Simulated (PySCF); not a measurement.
# CH3Cl2Pb− (SMILES [CH3][Pb-]([Cl])[Cl]): PBE/def2-SVP (core potential)

Aim: the energy change on altering one bond length of CH3Cl2Pb− at PBE/def2-SVP (core potential), from 2 runs. Input form: a Python script.

The results are computed with PySCF 2.14.0.

## Step 1: The structure to begin with

The species is CH3Cl2Pb− (7 atoms), typed as a singlet with charge -1. As SMILES, `[CH3][Pb-]([Cl])[Cl]`. Geometry: a GFN2-xTB relaxation, a rough one for these elements and not checked as a minimum.

Bond lengths: C1–Pb2 2.401 Å, Pb2–Cl3 2.608 Å, Pb2–Cl4 2.609 Å, C1–H5 1.091 Å, C1–H6 1.085 Å, C1–H7 1.085 Å. Angles: C1–Pb2–Cl3 96.4°, C1–Pb2–Cl4 96.3°, Cl3–Pb2–Cl4 107.3°, Pb2–C1–H5 109.8°, Pb2–C1–H6 112.2°, Pb2–C1–H7 112.6°, H5–C1–H6 107.4°, H5–C1–H7 107.3°, H6–C1–H7 107.3°.

## Step 2: The energy at PBE/def2-SVP (core potential)

Contents of calc.py:

```python
# [CH3][Pb-]([Cl])[Cl]
from pyscf import gto, dft

mol = gto.M(
    atom='''
C     -1.952956    -0.003213    -0.019483
Pb     2.195333     0.003250    -1.857582
Cl     3.866663    -3.962132     0.546131
Cl     3.846367     3.978478     0.544676
H     -3.368475    -0.273557    -1.492827
H     -2.383001     1.763870     0.928233
H     -2.203969    -1.506679     1.350852
''',
    basis='def2-svp',
    unit='bohr',
    ecp={'Pb': 'def2-svp'},
    max_memory=1860,
    charge=-1,
    verbose=3,
)

ks = dft.RKS(mol, xc='pbe')
ks.conv_tol = 1e-10
ks.grids.level = 5
ks.kernel()
if not ks.converged:
    ks = ks.newton().run(ks.mo_coeff, ks.mo_occ)

e_final = ks.e_tot
print('E(%s) = %.9f' % ('PBE', e_final))
```

Started as:

```
$ OMP_NUM_THREADS=1 python calc.py
```

Standard output:

```text
converged SCF energy = -1152.61562471178
E(PBE) = -1152.615624712
```

Run time: 20 s. Hardware: 1 thread of Intel Xeon Platinum 8488C (Sapphire Rapids), shared host; peak memory 0.47 GiB.

## Step 3: The distorted shape

Contents of calc.py:

```python
from pyscf import gto, dft

mol = gto.M(
    atom='''
C   -0.927192   0.634802  -0.590450
Pb   1.267988   0.638222  -1.563130
Cl   2.152418  -1.460168  -0.291140
Cl   2.141678   2.741822  -0.291910
H   -1.676252   0.491742  -1.370110
H   -1.154762   1.569902  -0.088940
H   -1.166290  -0.797300   0.714840
''',
    verbose=4,
    basis='def2-svp',
    charge=-1,
    max_memory=1860,
    ecp={'Pb': 'def2-svp'},
)

calc0 = dft.RKS(mol, xc='pbe')
calc0.conv_tol = 1e-10
calc0.grids.level = 5
calc0.kernel()
if not calc0.converged:
    calc0 = calc0.newton().run(calc0.mo_coeff, calc0.mo_occ)

energy = calc0.e_tot
print('Final energy', energy)
```

Started as:

```
$ OMP_NUM_THREADS=1 python calc.py
```

Standard output:

```text
PySCF version 2.14.0

[INPUT] num. atoms = 7
[INPUT] num. electrons = 66
[INPUT] charge = -1
[INPUT] spin (= nelec alpha-beta = 2S) = 0
[INPUT] symmetry False subgroup None
[INPUT] Mole.unit = angstrom
[INPUT] Symbol           X                Y                Z      unit          X                Y                Z       unit  Magmom
[INPUT]  1 C     -0.927192000000   0.634802000000  -0.590450000000 AA   -1.752138944888   1.199601923326  -1.115788790249 Bohr   0.0
[INPUT]  2 Pb     1.267988000000   0.638222000000  -1.563130000000 AA    2.396150049235   1.206064786672  -2.953887597091 Bohr   0.0
[INPUT]  3 Cl     2.152418000000  -1.460168000000  -0.291140000000 AA    4.067480525584  -2.759317615854  -0.550174863906 Bohr   0.0
[INPUT]  4 Cl     2.141678000000   2.741822000000  -0.291910000000 AA    4.047184867006   5.181292662307  -0.551629953022 Bohr   0.0
[INPUT]  5 H     -1.676252000000   0.491742000000  -1.370110000000 AA   -3.167657195754   0.929257703946  -2.589132660528 Bohr   0.0
[INPUT]  6 H     -1.154762000000   1.569902000000  -0.088940000000 AA   -2.182183919055   2.966684822407  -0.168072241519 Bohr   0.0
[INPUT]  7 H     -1.166290000000  -0.797300000000   0.714840000000 AA   -2.203968681819  -1.506678639116   1.350851822884 Bohr   0.0

nuclear repulsion = 278.309090763089
number of shells = 41
number of NR pGTOs = 178
number of NR cGTOs = 91
basis = def2-svp
ecp = {'Pb': 'def2-svp'}

******** <class 'pyscf.dft.rks.RKS'> ********
method = RKS
initial guess = minao
damping factor = 0
level_shift factor = 0
DIIS = <class 'pyscf.scf.diis.CDIIS'>
diis_start_cycle = 1
diis_space = 8
diis_damp = 0
SCF conv_tol = 1e-10
SCF conv_tol_grad = None
SCF max_cycles = 50
direct_scf = True
direct_scf_tol = 1e-13
XC library pyscf.dft.libxc version 7.0.0
    S. Lehtola, C. Steigemann, M. J.T. Oliveira, and M. A.L. Marques.,  SoftwareX 7, 1–5 (2018)
XC functionals = pbe
    J. P. Perdew, K. Burke, and M. Ernzerhof.,  Phys. Rev. Lett. 77, 3865 (1996)
    J. P. Perdew, K. Burke, and M. Ernzerhof.,  Phys. Rev. Lett. 78, 1396 (1997)
    J. P. Perdew, K. Burke, and M. Ernzerhof.,  Phys. Rev. Lett. 77, 3865 (1996)
    J. P. Perdew, K. Burke, and M. Ernzerhof.,  Phys. Rev. Lett. 78, 1396 (1997)
radial grids:
    Treutler-Ahlrichs [JCP 102, 346 (1995); DOI:10.1063/1.469408] (M4) radial grids

becke partition: Becke, JCP 88, 2547 (1988); DOI:10.1063/1.454033
pruning grids: <function nwchem_prune>
grids dens level: 5
symmetrized grids: False
atomic radii adjust function: <function treutler_atomic_radii_adjust>
small_rho_cutoff = 0
Set gradient conv threshold to 1e-05
Initial guess from minao.
tot grids = 248752
init E= -1128.4204871324
  HOMO = -0.579611792921056  LUMO = -0.560441990289308  gap/eV = 0.52164
cycle= 1 E= -1149.96370125987  delta_E= -21.5  |g|= 2.63  |ddm|= 13.8
  HOMO = 0.411440917801953  LUMO = 0.432472585263632  gap/eV = 0.57230
cycle= 2 E= -1108.05176229212  delta_E= 41.9  |g|= 7.27  |ddm|= 27.7
  HOMO = 0.000512779179527689  LUMO = 0.0712675838563253  gap/eV = 1.92534
cycle= 3 E= -1151.94331473139  delta_E= -43.9  |g|= 1.21  |ddm|=   27
  HOMO = -0.0129727755723262  LUMO = 0.0413060123900793  gap/eV = 1.47700
cycle= 4 E= -1150.78040141816  delta_E= 1.16  |g|=  2.2  |ddm|=  3.7
  HOMO = -0.0440850702556118  LUMO = 0.0750967575189597  gap/eV = 3.24310
cycle= 5 E= -1152.44985778986  delta_E= -1.67  |g|= 0.334  |ddm|= 2.34
  HOMO = -0.0283639963788824  LUMO = 0.0521226920256055  gap/eV = 2.19015
cycle= 6 E= -1152.47907261087  delta_E= -0.0292  |g|= 0.216  |ddm|= 0.73
  HOMO = -0.0335907219052663  LUMO = 0.0695490568031212  gap/eV = 2.80658
cycle= 7 E= -1152.49953470693  delta_E= -0.0205  |g|= 0.122  |ddm|= 0.513
  HOMO = -0.0281771868409034  LUMO = 0.0681816011759504  gap/eV = 2.62206
cycle= 8 E= -1152.50540912512  delta_E= -0.00587  |g|= 0.0261  |ddm|= 0.177
  HOMO = -0.0285072221418674  LUMO = 0.0646347595611397  gap/eV = 2.53452
cycle= 9 E= -1152.50576497854  delta_E= -0.000356  |g|= 0.0124  |ddm|= 0.0652
  HOMO = -0.0283228815457807  LUMO = 0.0651991251554201  gap/eV = 2.54486
cycle= 10 E= -1152.50581851969  delta_E= -5.35e-05  |g|= 0.0028  |ddm|= 0.0222
  HOMO = -0.0282190321857482  LUMO = 0.0653103171105445  gap/eV = 2.54506
cycle= 11 E= -1152.50582093312  delta_E= -2.41e-06  |g|= 0.00101  |ddm|= 0.0045
  HOMO = -0.0282112020565086  LUMO = 0.0653140286450418  gap/eV = 2.54495
cycle= 12 E= -1152.50582133174  delta_E= -3.99e-07  |g|= 0.00027  |ddm|= 0.00142
  HOMO = -0.0281943921102785  LUMO = 0.0653146579394247  gap/eV = 2.54451
cycle= 13 E= -1152.50582136401  delta_E= -3.23e-08  |g|= 4.02e-05  |ddm|= 0.000415
  HOMO = -0.0281935045247857  LUMO = 0.065310533255089  gap/eV = 2.54437
cycle= 14 E= -1152.5058213649  delta_E= -8.9e-10  |g|= 5.61e-06  |ddm|= 7.78e-05
  HOMO = -0.0281942112473498  LUMO = 0.0653099085855945  gap/eV = 2.54438
cycle= 15 E= -1152.50582136491  delta_E= -5.68e-12  |g|= 3.59e-06  |ddm|= 1.32e-05
  HOMO = -0.0281940849273027  LUMO = 0.0653104387757306  gap/eV = 2.54439
Extra cycle  E= -1152.50582136489  delta_E= 1.93e-11  |g|= 8.24e-06  |ddm|= 1.62e-05
converged SCF energy = -1152.50582136489
Final energy -1152.505821364887
```

It took 19 s on 1 thread of Intel Xeon Platinum 8488C (Sapphire Rapids), shared host; peak memory 0.48 GiB.

## Step 4: What came out

Level: PBE/def2-SVP (core potential).

| quantity | value |
| --- | --- |
| first shape: total energy | -1152.61562 Eh |
| first shape: HOMO energy | -0.45 eV |
| first shape: LUMO energy | 3.15 eV |
| first shape: HOMO–LUMO gap | 3.59 eV |
| distorted shape: total energy | -1152.50582 Eh |
| distorted shape: HOMO energy | -0.77 eV |
| distorted shape: LUMO energy | 1.78 eV |
| distorted shape: HOMO–LUMO gap | 2.54 eV |
| energy change with the C1–H7 bond stretched from 1.085 to 1.952 Å | 2.988 eV |

What this shows: One bond (distorted shape) is far stretched, which a spin-restricted single reference describes badly; a broken-symmetry solution may lie lower. With the C1–H7 bond stretched from 1.085 to 1.952 Å the energy rises by 2.99 eV (288 kJ/mol). The first shape isn't relaxed at this level, so the change isn't measured from a minimum. A restricted reference can't describe the breaking bond well at this length. Mulliken charges (first shape) run from -0.49 on Cl4 to +0.32 on Pb2; they depend strongly on the basis.
